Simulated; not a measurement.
# Molecular dynamics of ThB₂Ru₃

The input (input.yaml):

```yaml
crystal:
  lattice:
    - [5.618639, 0.0, 0.0]
    - [-2.80932, 4.865884, 0.0]
    - [0.0, 0.0, 6.240674]
  atoms:
    - { symbol: Th, position: [0.0, 0.0, 0.0] }
    - { symbol: B, position: [0.3333333, 0.6666667, 0.0] }
    - { symbol: B, position: [0.6666667, 0.3333333, 0.0] }
    - { symbol: Ru, position: [0.5, 0.0, 0.25] }
    - { symbol: Ru, position: [0.5, 0.5, 0.25] }
    - { symbol: Ru, position: [0.0, 0.5, 0.25] }
    - { symbol: Th, position: [0.0, 0.0, 0.5] }
    - { symbol: B, position: [0.3333333, 0.6666667, 0.5] }
    - { symbol: B, position: [0.6666667, 0.3333333, 0.5] }
    - { symbol: Ru, position: [0.5, 0.0, 0.75] }
    - { symbol: Ru, position: [0.5, 0.5, 0.75] }
    - { symbol: Ru, position: [0.0, 0.5, 0.75] }
basis:
  ecutwfc: 420.0
kpoints:
  mp_grid: { grid: [2, 2, 2] }
hamiltonian:
  xc: pbe
scf:
  occupations: { method: fermi_dirac, width: 0.36 }
  lower_state_search: "off"
md:
  timestep: 0.75
  n_steps: 180
  ensemble: nvt_langevin
  temperature: 4200.0
  initial_velocities: maxwell_boltzmann
  seed: 514122
  friction: 0.02
```

Run as:

```bash
$ dft run input.yaml --threads 1 --pin off --max-ram 3072MiB --backend cpu --events-out ev --progress --plain --runs-dir out
```

It starts from a structure without forces on its atoms.

Output, in part (step lines):

```
md step     0: t =     0.00 fs  T =  3850.0 K  F+E_penalty+E_count = -62371.06985518 eV  E_kin = 5.971812 eV  (8 SCF iters)
md step     1: t =     0.75 fs  T =  3905.4 K  F+E_penalty+E_count = -62371.06070071 eV  E_kin = 6.057784 eV  (7 SCF iters)
md step     2: t =     1.50 fs  T =  4202.2 K  F+E_penalty+E_count = -62371.03097246 eV  E_kin = 6.518157 eV  (7 SCF iters)
md step     3: t =     2.25 fs  T =  4076.9 K  F+E_penalty+E_count = -62370.97976339 eV  E_kin = 6.323811 eV  (7 SCF iters)
md step     4: t =     3.00 fs  T =  4490.6 K  F+E_penalty+E_count = -62370.90678785 eV  E_kin = 6.965452 eV  (7 SCF iters)
md step     5: t =     3.75 fs  T =  4590.0 K  F+E_penalty+E_count = -62370.81019110 eV  E_kin = 7.119565 eV  (5 SCF iters)
md step     6: t =     4.50 fs  T =  4534.9 K  F+E_penalty+E_count = -62370.68951936 eV  E_kin = 7.034217 eV  (5 SCF iters)
md step     7: t =     5.25 fs  T =  4296.0 K  F+E_penalty+E_count = -62370.54687691 eV  E_kin = 6.663682 eV  (5 SCF iters)
[... lines left out ...]
md step   178: t =   133.50 fs  T =  4112.1 K  F+E_penalty+E_count = -62365.30584530 eV  E_kin = 6.378414 eV  (5 SCF iters)
md step   179: t =   134.25 fs  T =  4490.9 K  F+E_penalty+E_count = -62365.15982736 eV  E_kin = 6.965964 eV  (5 SCF iters)
md step   180: t =   135.00 fs  T =  4307.6 K  F+E_penalty+E_count = -62365.00401720 eV  E_kin = 6.681569 eV  (7 SCF iters)
```

The steps, from the saved trajectory:

```json
{"time (fs)": "0.0", "T (K)": "3850", "potential energy less start (eV)": "0.000"}
{"time (fs)": "4.5", "T (K)": "4535", "potential energy less start (eV)": "0.380"}
{"time (fs)": "9.0", "T (K)": "3388", "potential energy less start (eV)": "1.418"}
{"time (fs)": "13.5", "T (K)": "2970", "potential energy less start (eV)": "2.301"}
{"time (fs)": "18.0", "T (K)": "2729", "potential energy less start (eV)": "2.605"}
{"time (fs)": "22.5", "T (K)": "2556", "potential energy less start (eV)": "2.884"}
{"time (fs)": "27.0", "T (K)": "2750", "potential energy less start (eV)": "2.998"}
{"time (fs)": "31.5", "T (K)": "3621", "potential energy less start (eV)": "3.010"}
{"time (fs)": "36.0", "T (K)": "3491", "potential energy less start (eV)": "2.910"}
{"time (fs)": "40.5", "T (K)": "3290", "potential energy less start (eV)": "2.975"}
{"time (fs)": "45.0", "T (K)": "2884", "potential energy less start (eV)": "3.238"}
{"time (fs)": "49.5", "T (K)": "3949", "potential energy less start (eV)": "4.036"}
{"time (fs)": "54.0", "T (K)": "2980", "potential energy less start (eV)": "5.050"}
{"time (fs)": "58.5", "T (K)": "2823", "potential energy less start (eV)": "4.874"}
{"time (fs)": "63.0", "T (K)": "2999", "potential energy less start (eV)": "4.452"}
{"time (fs)": "67.5", "T (K)": "2872", "potential energy less start (eV)": "4.902"}
{"time (fs)": "72.0", "T (K)": "3278", "potential energy less start (eV)": "6.107"}
{"time (fs)": "76.5", "T (K)": "4118", "potential energy less start (eV)": "6.503"}
{"time (fs)": "81.0", "T (K)": "3595", "potential energy less start (eV)": "6.015"}
{"time (fs)": "85.5", "T (K)": "3610", "potential energy less start (eV)": "5.348"}
{"time (fs)": "90.0", "T (K)": "3975", "potential energy less start (eV)": "5.039"}
{"time (fs)": "94.5", "T (K)": "3984", "potential energy less start (eV)": "5.025"}
{"time (fs)": "99.0", "T (K)": "4114", "potential energy less start (eV)": "5.171"}
{"time (fs)": "103.5", "T (K)": "3857", "potential energy less start (eV)": "5.091"}
{"time (fs)": "108.0", "T (K)": "4663", "potential energy less start (eV)": "4.948"}
{"time (fs)": "112.5", "T (K)": "4986", "potential energy less start (eV)": "4.542"}
{"time (fs)": "117.0", "T (K)": "4698", "potential energy less start (eV)": "4.404"}
{"time (fs)": "121.5", "T (K)": "4623", "potential energy less start (eV)": "4.592"}
{"time (fs)": "126.0", "T (K)": "3507", "potential energy less start (eV)": "4.801"}
{"time (fs)": "130.5", "T (K)": "4122", "potential energy less start (eV)": "5.281"}
{"time (fs)": "135.0", "T (K)": "4308", "potential energy less start (eV)": "6.066"}
```

The run went to its last step. A run of 0.14 ps of so small a system gives no equilibrium averages. Limits of this set-up: coarse k mesh.

Mean squared displacements from the first frame to the last, about the centre of mass: Th 0.01 Å², B 0.36 Å², Ru 0.12 Å².

Last frame:

```xyz
12
Lattice="5.6186 0.0000 0.0000 -2.8093 4.8659 0.0000 0.0000 0.0000 6.2407" Properties=species:S:1:pos:R:3
Th 0.039 -0.101 0.082
B 0.085 3.182 0.254
B 3.642 2.061 -0.094
Ru 3.007 0.030 1.798
Ru 1.435 2.234 1.714
Ru -1.575 2.779 1.778
Th 0.074 0.003 3.340
B 0.163 3.391 2.932
B 3.208 1.691 2.928
Ru 2.859 -0.300 5.088
Ru 1.179 2.024 4.771
Ru -1.321 2.158 4.470
```

The run took 14 min on 1 thread of AMD EPYC 7R43 64-Core Processor (Zen 3) (shared host), peak memory 0.62 GiB.
